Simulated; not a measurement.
**Si: an energy map of one atom**

This session takes Si and sets out to map the energy of atom 1 (Si) over a plane.

Program: an electronic-structure code. Level of theory: DFT r2SCAN, scalar-relativistic, plane waves, PAW. These are calculated values, not measurements.

## 1. The starting structure

It takes space group P6_3/mmc (No. 194, hexagonal). The conventional cell has a = 3.831 Å, b = 3.831 Å, c = 6.333 Å, α = 90.00°, β = 90.00°, γ = 120.00°. Si (site symmetry 3m) has 4 Si at 2.35 to 2.37 Å in its first shell of neighbours.

As a file:

```cif
data_structure
_symmetry_space_group_name_H-M 'P 1'
_symmetry_Int_Tables_number 1
_cell_length_a 3.8313
_cell_length_b 3.8313
_cell_length_c 6.3326
_cell_angle_alpha 90.000
_cell_angle_beta 90.000
_cell_angle_gamma 120.000
_cell_volume 80.50
loop_
_atom_site_label
_atom_site_type_symbol
_atom_site_fract_x
_atom_site_fract_y
_atom_site_fract_z
_atom_site_occupancy
Si1 Si 0.33333 0.66667 0.06301 1
Si2 Si 0.66667 0.33333 0.56301 1
Si3 Si 0.33333 0.66667 0.43699 1
Si4 Si 0.66667 0.33333 0.93699 1
```

It goes back to an entry of the Materials Project, which need not be the stable form.

The cell is taken as given, not relaxed at this level.

## 2. The reference cell

The reference gives a free energy of -2556.2146 eV, pressure 0.18 GPa, largest force 0.002 eV/Å and gap on the mesh 0.60 eV. It was computed beforehand with the settings of the runs below.

## 3. Next: an energy map of one atom

Atom 1 (Si) is moved by p along (0.000, 1.000, 0.000) and q along (0.000, 0.000, 1.000) (Å), all else fixed; its images in the other cells move with it. Points alike by symmetry are run once.

## 4. Point p = -0.600, q = -0.600

Input file input.yaml:

```yaml
crystal:
  lattice:
    - [3.8313174605, 0.0, 0.0]
    - [-1.9156587303, 3.3180182508, 0.0]
    - [0.0, 0.0, 6.3326220002]
  atoms:
    - { symbol: Si, position: [0.2429179175, 0.4858358349, -0.0317379837] }
    - { symbol: Si, position: [0.6666666667, 0.3333333333, 0.5630095] }
    - { symbol: Si, position: [0.3333333333, 0.6666666667, 0.4369905] }
    - { symbol: Si, position: [0.6666666667, 0.3333333333, 0.9369905] }
basis:
  ecutwfc: 500
kpoints:
  mp_grid: { grid: [12, 12, 6] }
hamiltonian:
  xc: r2scan
scf:
  occupations: { method: gaussian, width: 0.05 }
output:
  forces: true
  stress: true
  eigenvalues: true
```

Run with:

```bash
> dft run input.yaml --threads 1 --pin off --max-ram 2560MiB --backend cpu --events-out ev --progress --plain --runs-dir out
```

What it wrote (excerpt; [...] marks lines left out):

```text
Warning: RAYON_NUM_THREADS=1 ignored (pool sized by the plan → 1); use --threads N
[...]
Pseudopotentials: kind: paw
Pseudopotential: Si, paw, valence charge 4, recommended cutoff 500 eV (meta_gga), Si.paw
Functional definition: r2SCAN
[...]
Crystal: 4 atoms, lattice volume = 80.503 Å³
Basis set: ecut = 500 eV, 2033 PW (Γ), exchange–correlation on 120×120×192 points (64 copies of the dense FFT grid, shifted against one another)
Bands: 12, of which v1, the nominal top of the filled ones, is band 8 counted from 1 (7 counted from 0)
Symmetry: 2 space group operations
Space group: Cm (ITA 8), of the structure as read, at distance tolerance 4.3e-5 Å
k-points: 242 of 864 (time reversal used)
[...]
SCF converged after 7 iterations
Free energy (F): -2552.492956 eV
[...]
E sigma→0 (E₀):  -2552.491822 eV
Entropy (-TS):   -0.002268 eV (-0.567 meV/atom)
Fermi energy:    6.285961 eV
[...]
--- Forces (eV/Å), atoms counted from 1 ---
  atom   1  Si    -0.00000000     4.87412767     3.33162988
  atom   2  Si    -0.00000000     0.02634178    -0.79769401
  atom   3  Si     0.00000000    -0.30455502    -1.00403302
  atom   4  Si     0.00000000    -4.59591727    -1.52991317
[...]
--- Stress (GPa, compression-positive) ---
       38.170082       0.000000       0.000000
        0.000000      -3.151390      -0.717607
        0.000000      -0.717607      -2.511184
  P = ⅓ Tr σ = 10.8358 GPa (108.358 kbar)
--- Band table (eV; the first three rows and the last of 242) ---
  k-point 0: bands = ["-7.0745", "-4.4384", "-0.3960", "2.0945", "5.2896", "5.7841", "6.6150", "6.7951", "7.3522", "7.7257", "8.7965", "9.2304"]
[...]
```

It took 52 s on 1 thread of Intel Xeon at 2.70GHz, shared host; peak memory 0.69 GiB.

## 5. At p = -0.600, q = 0.000

Changes to input.yaml since step 4:

```diff
@@ -6,3 +6,3 @@
   atoms:
-    - { symbol: Si, position: [0.2429179175, 0.4858358349, -0.0317379837] }
+    - { symbol: Si, position: [0.2429179175, 0.4858358349, 0.0630095] }
     - { symbol: Si, position: [0.6666666667, 0.3333333333, 0.5630095] }
```

Run with:

```bash
> dft run input.yaml --threads 1 --pin off --max-ram 2560MiB --backend cpu --events-out ev --progress --plain --runs-dir out
```

What it wrote (excerpt; [...] marks lines left out):

```text
Warning: RAYON_NUM_THREADS=1 ignored (pool sized by the plan → 1); use --threads N
[...]
[... 3 set-up lines as earlier in the session ...]
[...]
Crystal: 4 atoms, lattice volume = 80.503 Å³
Basis set: ecut = 500 eV, 2033 PW (Γ), exchange–correlation on 120×120×192 points (64 copies of the dense FFT grid, shifted against one another)
[...]
  atom   3  Si     0.00000000    -0.54387862    -0.41075377
  atom   4  Si     0.00000000    -2.60837834    -2.00436846
[...]
--- Stress (GPa, compression-positive) ---
       13.505036       0.000000      -0.000000
        0.000000      -2.653377       1.519274
       -0.000000       1.519275       0.040940
  P = ⅓ Tr σ = 3.6309 GPa (36.309 kbar)
--- Band table (eV; the first three rows and the last of 242) ---
  k-point 0: bands = ["-6.5400", "-4.2112", "-1.1190", "3.4705", "5.2748", "5.7782", "5.9480", "7.2056", "7.6958", "8.5662", "8.6669", "9.1217"]
[...]
```

Wall time 38 s (1 thread of Intel Xeon at 2.70GHz, shared host); peak memory 0.69 GiB.

## 6. p = -0.600, q = 0.600

Changes to input.yaml since step 5:

```diff
@@ -6,3 +6,3 @@
   atoms:
-    - { symbol: Si, position: [0.2429179175, 0.4858358349, 0.0630095] }
+    - { symbol: Si, position: [0.2429179175, 0.4858358349, 0.1577569837] }
     - { symbol: Si, position: [0.6666666667, 0.3333333333, 0.5630095] }
```

Run with:

```bash
> dft run input.yaml --threads 1 --pin off --max-ram 2560MiB --backend cpu --events-out ev --progress --plain --runs-dir out
```

What it wrote (excerpt; [...] marks lines left out):

```text
Warning: RAYON_NUM_THREADS=1 ignored (pool sized by the plan → 1); use --threads N
[...]
[... 3 set-up lines as earlier in the session ...]
[...]
Crystal: 4 atoms, lattice volume = 80.503 Å³
Basis set: ecut = 500 eV, 2033 PW (Γ), exchange–correlation on 120×120×192 points (64 copies of the dense FFT grid, shifted against one another)
[...]
  atom   3  Si    -0.00000000     3.12036065    10.14011219
  atom   4  Si     0.00000000    -0.35023164     1.86397770
[...]
--- Stress (GPa, compression-positive) ---
       -2.287526      -0.000000      -0.000000
       -0.000000       1.443685      12.539386
       -0.000000      12.539387      30.070901
  P = ⅓ Tr σ = 9.7424 GPa (97.424 kbar)
--- Band table (eV; the first three rows and the last of 242) ---
  k-point 0: bands = ["-6.9410", "-3.3208", "-2.2963", "4.0944", "4.4089", "4.9671", "6.6405", "6.9977", "7.8601", "8.4690", "8.8712", "9.3800"]
[...]
```

Wall time 40 s (1 thread of Intel Xeon at 2.70GHz, shared host); peak memory 0.69 GiB.

## 7. At p = 0.000, q = -0.600

Changes to input.yaml since step 6:

```diff
@@ -6,3 +6,3 @@
   atoms:
-    - { symbol: Si, position: [0.2429179175, 0.4858358349, 0.1577569837] }
+    - { symbol: Si, position: [0.3333333333, 0.6666666667, -0.0317379837] }
     - { symbol: Si, position: [0.6666666667, 0.3333333333, 0.5630095] }
```

Run with:

```bash
> dft run input.yaml --threads 1 --pin off --max-ram 2560MiB --backend cpu --events-out ev --progress --plain --runs-dir out
```

What it wrote (excerpt; [...] marks lines left out):

```text
[...]
SCF converged after 7 iterations
Free energy (F): -2554.742982 eV
[...]
E sigma→0 (E₀):  -2554.742532 eV
Entropy (-TS):   -0.000900 eV (-0.225 meV/atom)
Fermi energy:    6.473787 eV
[...]
--- Forces (eV/Å), atoms counted from 1 ---
  atom   1  Si     0.00000000     0.00000000     3.10870509
  atom   2  Si    -0.00000000    -0.00000000    -0.99957439
  atom   3  Si    -0.00000000     0.00000000    -1.22965577
  atom   4  Si    -0.00000000    -0.00000000    -0.87949650
[...]
--- Stress (GPa, compression-positive) ---
        6.193668       0.000000       0.000000
        0.000000       6.193668       0.000000
        0.000000       0.000000      -1.741510
  P = ⅓ Tr σ = 3.5486 GPa (35.486 kbar)
--- Band table (eV; the first three rows and the last of 100) ---
  k-point 0: bands = ["-6.8842", "-4.2465", "-0.2958", "3.8725", "3.8725", "6.1078", "6.1078", "6.5839", "7.7870", "8.3358", "8.3358", "8.7683"]
[...]
```

Run time: 22 s. Hardware: 1 thread of Intel Xeon at 2.70GHz, shared host; peak memory 0.54 GiB.

## 8. At p = 0.000, q = 0.600

Changes to input.yaml since step 7:

```diff
@@ -6,3 +6,3 @@
   atoms:
-    - { symbol: Si, position: [0.3333333333, 0.6666666667, -0.0317379837] }
+    - { symbol: Si, position: [0.3333333333, 0.6666666667, 0.1577569837] }
     - { symbol: Si, position: [0.6666666667, 0.3333333333, 0.5630095] }
```

Run with:

```bash
> dft run input.yaml --threads 1 --pin off --max-ram 2560MiB --backend cpu --events-out ev --progress --plain --runs-dir out
```

What it wrote (excerpt; [...] marks lines left out):

```text
[...]
SCF converged after 7 iterations
Free energy (F): -2551.541053 eV
[...]
E sigma→0 (E₀):  -2551.539981 eV
Entropy (-TS):   -0.002143 eV (-0.536 meV/atom)
Fermi energy:    6.674344 eV
[...]
--- Forces (eV/Å), atoms counted from 1 ---
  atom   1  Si    -0.00000000    -0.00000000   -20.33612623
  atom   2  Si     0.00000000    -0.00000000     1.03106508
  atom   3  Si     0.00000000     0.00000000    16.38111526
  atom   4  Si     0.00000000    -0.00000000     2.92394956
[...]
--- Stress (GPa, compression-positive) ---
       -3.770488       0.000000       0.000000
        0.000000      -3.770488       0.000000
        0.000000       0.000000      50.446943
  P = ⅓ Tr σ = 14.3020 GPa (143.020 kbar)
--- Band table (eV; the first three rows and the last of 100) ---
  k-point 0: bands = ["-7.0568", "-3.1738", "-2.4422", "4.2013", "4.2013", "4.6011", "7.4789", "7.4789", "7.7928", "7.9199", "7.9199", "9.1527"]
[...]
```

Run time: 27 s. Hardware: 1 thread of Intel Xeon at 2.70GHz, shared host; peak memory 0.54 GiB.

## 9. Point p = 0.600, q = -0.600

Changes to input.yaml since step 8:

```diff
@@ -6,3 +6,3 @@
   atoms:
-    - { symbol: Si, position: [0.3333333333, 0.6666666667, 0.1577569837] }
+    - { symbol: Si, position: [0.4237487492, 0.8474974984, -0.0317379837] }
     - { symbol: Si, position: [0.6666666667, 0.3333333333, 0.5630095] }
```

Run with:

```bash
> dft run input.yaml --threads 1 --pin off --max-ram 2560MiB --backend cpu --events-out ev --progress --plain --runs-dir out
```

What it wrote (excerpt; [...] marks lines left out):

```text
[...]
SCF converged after 7 iterations
Free energy (F): -2548.209457 eV
[...]
E sigma→0 (E₀):  -2548.208713 eV
Entropy (-TS):   -0.001489 eV (-0.372 meV/atom)
Fermi energy:    5.922199 eV
[...]
--- Forces (eV/Å), atoms counted from 1 ---
  atom   1  Si     0.00000000   -28.84619355     5.10903161
  atom   2  Si     0.00000000    -0.14523934    -0.80150112
  atom   3  Si    -0.00000000     0.25514060    -0.93618563
  atom   4  Si    -0.00000000    28.73630660    -3.37135689
[...]
--- Stress (GPa, compression-positive) ---
       -3.808085      -0.000000       0.000000
       -0.000000      81.861828      -7.860022
        0.000000      -7.860024      -1.747743
  P = ⅓ Tr σ = 25.4353 GPa (254.353 kbar)
--- Band table (eV; the first three rows and the last of 242) ---
  k-point 0: bands = ["-7.1241", "-4.5810", "-0.5376", "3.0613", "5.0812", "5.4552", "6.0352", "6.5994", "7.1309", "7.3137", "8.6377", "9.3569"]
[...]
```

Wall time 42 s (1 thread of Intel Xeon at 2.70GHz, shared host); peak memory 0.69 GiB.

## 10. Point p = 0.600, q = 0.000

Changes to input.yaml since step 9:

```diff
@@ -6,3 +6,3 @@
   atoms:
-    - { symbol: Si, position: [0.4237487492, 0.8474974984, -0.0317379837] }
+    - { symbol: Si, position: [0.4237487492, 0.8474974984, 0.0630095] }
     - { symbol: Si, position: [0.6666666667, 0.3333333333, 0.5630095] }
```

Run with:

```bash
> dft run input.yaml --threads 1 --pin off --max-ram 2560MiB --backend cpu --events-out ev --progress --plain --runs-dir out
```

What it wrote (excerpt; [...] marks lines left out):

```text
[...]
SCF converged after 6 iterations
Free energy (F): -2552.591700 eV
[...]
E sigma→0 (E₀):  -2552.591288 eV
Entropy (-TS):   -0.000823 eV (-0.206 meV/atom)
Fermi energy:    6.345147 eV
[...]
--- Forces (eV/Å), atoms counted from 1 ---
  atom   1  Si     0.00000000   -14.76452099     6.23583702
  atom   2  Si     0.00000000    -0.12744816     0.02789868
  atom   3  Si    -0.00000000     0.62984013    -0.39165700
  atom   4  Si    -0.00000000    14.26211024    -5.87206798
[...]
--- Stress (GPa, compression-positive) ---
       -4.079769      -0.000000       0.000000
       -0.000000      34.217535     -18.402256
        0.000000     -18.402256       6.179887
  P = ⅓ Tr σ = 12.1059 GPa (121.059 kbar)
--- Band table (eV; the first three rows and the last of 242) ---
  k-point 0: bands = ["-6.6585", "-4.3841", "-1.1958", "3.8918", "5.1368", "5.2593", "6.6437", "6.8455", "7.1442", "8.0955", "8.4045", "9.2441"]
[...]
```

Wall time 36 s (1 thread of Intel Xeon at 2.70GHz, shared host); peak memory 0.69 GiB.

## 11. p = 0.600, q = 0.600

Changes to input.yaml since step 10:

```diff
@@ -6,3 +6,3 @@
   atoms:
-    - { symbol: Si, position: [0.4237487492, 0.8474974984, 0.0630095] }
+    - { symbol: Si, position: [0.4237487492, 0.8474974984, 0.1577569837] }
     - { symbol: Si, position: [0.6666666667, 0.3333333333, 0.5630095] }
```

Run with:

```bash
> dft run input.yaml --threads 1 --pin off --max-ram 2560MiB --backend cpu --events-out ev --progress --plain --runs-dir out
```

What it wrote (excerpt; [...] marks lines left out):

```text
Warning: RAYON_NUM_THREADS=1 ignored (pool sized by the plan → 1); use --threads N
[...]
[... 3 set-up lines as earlier in the session ...]
[...]
Crystal: 4 atoms, lattice volume = 80.503 Å³
Basis set: ecut = 500 eV, 2033 PW (Γ), exchange–correlation on 120×120×192 points (64 copies of the dense FFT grid, shifted against one another)
[...]
  atom   3  Si     0.00000000    -2.99960508     9.99096403
  atom   4  Si    -0.00000000     3.08251787     0.24081989
[...]
--- Stress (GPa, compression-positive) ---
       -3.928863      -0.000000       0.000000
       -0.000000       6.756715     -17.881887
        0.000000     -17.881887      33.521894
  P = ⅓ Tr σ = 12.1166 GPa (121.166 kbar)
--- Band table (eV; the first three rows and the last of 242) ---
  k-point 0: bands = ["-7.0349", "-3.5118", "-2.3347", "4.1024", "4.1860", "4.6904", "6.8971", "7.2345", "7.4633", "8.5631", "8.9001", "9.1541"]
[...]
```

Run time: 42 s. Hardware: 1 thread of Intel Xeon at 2.70GHz, shared host; peak memory 0.69 GiB.

## 12. At p = -0.600, q = -0.300

Changes to input.yaml since step 11:

```diff
@@ -6,3 +6,3 @@
   atoms:
-    - { symbol: Si, position: [0.4237487492, 0.8474974984, 0.1577569837] }
+    - { symbol: Si, position: [0.2429179175, 0.4858358349, 0.0156357581] }
     - { symbol: Si, position: [0.6666666667, 0.3333333333, 0.5630095] }
```

Run with:

```bash
> dft run input.yaml --threads 1 --pin off --max-ram 2560MiB --backend cpu --events-out ev --progress --plain --runs-dir out
```

What it wrote (excerpt; [...] marks lines left out):

```text
[...]
SCF converged after 7 iterations
Free energy (F): -2553.712624 eV
[...]
E sigma→0 (E₀):  -2553.712135 eV
Entropy (-TS):   -0.000979 eV (-0.245 meV/atom)
Fermi energy:    6.505745 eV
[...]
--- Forces (eV/Å), atoms counted from 1 ---
  atom   1  Si    -0.00000000     4.37778630     4.38117780
  atom   2  Si    -0.00000000     0.01339293    -0.37934469
  atom   3  Si     0.00000000    -0.53867914    -1.14497974
  atom   4  Si     0.00000000    -3.85250925    -2.85685486
[...]
--- Stress (GPa, compression-positive) ---
       27.237515       0.000000      -0.000000
        0.000000      -2.810181       0.689869
       -0.000000       0.689869      -2.389892
  P = ⅓ Tr σ = 7.3458 GPa (73.458 kbar)
--- Band table (eV; the first three rows and the last of 242) ---
  k-point 0: bands = ["-6.7789", "-4.3840", "-0.6606", "2.6293", "5.3665", "5.8086", "6.6452", "6.9106", "7.3325", "8.1071", "8.4727", "9.2459"]
[...]
```

Wall time 48 s (1 thread of Intel Xeon at 2.70GHz, shared host); peak memory 0.69 GiB.

## 13. Point p = -0.600, q = 0.300

Changes to input.yaml since step 12:

```diff
@@ -6,3 +6,3 @@
   atoms:
-    - { symbol: Si, position: [0.2429179175, 0.4858358349, 0.0156357581] }
+    - { symbol: Si, position: [0.2429179175, 0.4858358349, 0.1103832419] }
     - { symbol: Si, position: [0.6666666667, 0.3333333333, 0.5630095] }
```

Run with:

```bash
> dft run input.yaml --threads 1 --pin off --max-ram 2560MiB --backend cpu --events-out ev --progress --plain --runs-dir out
```

What it wrote (excerpt; [...] marks lines left out):

```text
[...]
SCF converged after 6 iterations
Free energy (F): -2554.835030 eV
[...]
E sigma→0 (E₀):  -2554.834385 eV
Entropy (-TS):   -0.001290 eV (-0.322 meV/atom)
Fermi energy:    6.912290 eV
[...]
--- Forces (eV/Å), atoms counted from 1 ---
  atom   1  Si    -0.00000000     1.01435530    -2.80050934
  atom   2  Si    -0.00000000     0.09069840     0.40868165
  atom   3  Si    -0.00000000     0.23460460     2.32954621
  atom   4  Si     0.00000000    -1.33965677     0.06225163
[...]
--- Stress (GPa, compression-positive) ---
        2.646391       0.000000      -0.000000
        0.000000      -1.823745       4.006843
       -0.000000       4.006842       7.662411
  P = ⅓ Tr σ = 2.8284 GPa (28.284 kbar)
--- Band table (eV; the first three rows and the last of 242) ---
  k-point 0: bands = ["-6.5810", "-3.8355", "-1.7231", "4.1483", "4.9320", "5.3500", "5.9500", "7.2753", "7.8860", "8.8042", "8.8557", "9.2515"]
[...]
```

Run time: 41 s. Hardware: 1 thread of Intel Xeon at 2.70GHz, shared host; peak memory 0.69 GiB.

## 14. At p = -0.300, q = -0.600

Changes to input.yaml since step 13:

```diff
@@ -6,3 +6,3 @@
   atoms:
-    - { symbol: Si, position: [0.2429179175, 0.4858358349, 0.1103832419] }
+    - { symbol: Si, position: [0.2881256254, 0.5762512508, -0.0317379837] }
     - { symbol: Si, position: [0.6666666667, 0.3333333333, 0.5630095] }
```

Run with:

```bash
> dft run input.yaml --threads 1 --pin off --max-ram 2560MiB --backend cpu --events-out ev --progress --plain --runs-dir out
```

What it wrote (excerpt; [...] marks lines left out):

```text
[...]
SCF converged after 7 iterations
Free energy (F): -2553.982601 eV
[...]
E sigma→0 (E₀):  -2553.982226 eV
Entropy (-TS):   -0.000749 eV (-0.187 meV/atom)
Fermi energy:    6.378214 eV
[...]
--- Forces (eV/Å), atoms counted from 1 ---
  atom   1  Si    -0.00000000     4.44101243     3.19666321
  atom   2  Si    -0.00000000     0.02651998    -0.94844651
  atom   3  Si     0.00000000    -0.11853900    -1.16812070
  atom   4  Si     0.00000000    -4.34899858    -1.08011625
[...]
--- Stress (GPa, compression-positive) ---
       20.883514       0.000000       0.000000
        0.000000      -0.852167      -0.173488
        0.000000      -0.173488      -1.744768
  P = ⅓ Tr σ = 6.0955 GPa (60.955 kbar)
--- Band table (eV; the first three rows and the last of 242) ---
  k-point 0: bands = ["-6.9494", "-4.3157", "-0.3332", "2.8454", "4.9437", "5.9314", "6.3758", "6.6396", "7.4350", "7.7312", "8.7480", "9.0061"]
[...]
```

It took 55 s on 1 thread of Intel Xeon at 2.70GHz, shared host; peak memory 0.69 GiB.

## 15. Point p = -0.300, q = 0.000

Changes to input.yaml since step 14:

```diff
@@ -6,3 +6,3 @@
   atoms:
-    - { symbol: Si, position: [0.2881256254, 0.5762512508, -0.0317379837] }
+    - { symbol: Si, position: [0.2881256254, 0.5762512508, 0.0630095] }
     - { symbol: Si, position: [0.6666666667, 0.3333333333, 0.5630095] }
```

Run with:

```bash
> dft run input.yaml --threads 1 --pin off --max-ram 2560MiB --backend cpu --events-out ev --progress --plain --runs-dir out
```

What it wrote (excerpt; [...] marks lines left out):

```text
Warning: RAYON_NUM_THREADS=1 ignored (pool sized by the plan → 1); use --threads N
[...]
[... 3 set-up lines as earlier in the session ...]
[...]
Crystal: 4 atoms, lattice volume = 80.503 Å³
Basis set: ecut = 500 eV, 2033 PW (Γ), exchange–correlation on 120×120×192 points (64 copies of the dense FFT grid, shifted against one another)
[...]
  atom   3  Si     0.00000000    -0.24989200    -0.13372795
  atom   4  Si     0.00000000    -2.54526997    -0.67111939
[...]
--- Stress (GPa, compression-positive) ---
        6.410470       0.000000      -0.000000
        0.000000      -2.542065       2.384058
       -0.000000       2.384058       0.243570
  P = ⅓ Tr σ = 1.3707 GPa (13.707 kbar)
--- Band table (eV; the first three rows and the last of 242) ---
  k-point 0: bands = ["-6.4586", "-4.0864", "-1.1590", "4.1164", "5.1376", "5.8928", "5.9428", "7.2446", "7.7166", "7.9914", "8.8367", "8.8927"]
[...]
```

It took 52 s on 1 thread of Intel Xeon at 2.70GHz, shared host; peak memory 0.69 GiB.

## 16. Point p = -0.300, q = 0.600

Changes to input.yaml since step 15:

```diff
@@ -6,3 +6,3 @@
   atoms:
-    - { symbol: Si, position: [0.2881256254, 0.5762512508, 0.0630095] }
+    - { symbol: Si, position: [0.2881256254, 0.5762512508, 0.1577569837] }
     - { symbol: Si, position: [0.6666666667, 0.3333333333, 0.5630095] }
```

Run with:

```bash
> dft run input.yaml --threads 1 --pin off --max-ram 2560MiB --backend cpu --events-out ev --progress --plain --runs-dir out
```

What it wrote (excerpt; [...] marks lines left out):

```text
[...]
SCF converged after 7 iterations
Free energy (F): -2551.865100 eV
[...]
E sigma→0 (E₀):  -2551.864110 eV
Entropy (-TS):   -0.001981 eV (-0.495 meV/atom)
Fermi energy:    6.665840 eV
[...]
--- Forces (eV/Å), atoms counted from 1 ---
  atom   1  Si     0.00000000    -2.06859600   -18.05980219
  atom   2  Si    -0.00000000     0.13364223     0.95521605
  atom   3  Si    -0.00000000     2.30608240    14.52142140
  atom   4  Si     0.00000000    -0.37112178     2.58316442
[...]
--- Stress (GPa, compression-positive) ---
       -2.968861      -0.000000      -0.000000
       -0.000000      -2.236577       9.178488
       -0.000000       9.178488      44.394380
  P = ⅓ Tr σ = 13.0630 GPa (130.630 kbar)
--- Band table (eV; the first three rows and the last of 242) ---
  k-point 0: bands = ["-7.0274", "-3.2231", "-2.4107", "4.0918", "4.4005", "4.6144", "7.1199", "7.2180", "7.8304", "8.0522", "8.5168", "9.1721"]
[...]
```

Wall time 43 s (1 thread of Intel Xeon at 2.70GHz, shared host); peak memory 0.69 GiB.

(Continued in part 2 of 2.)
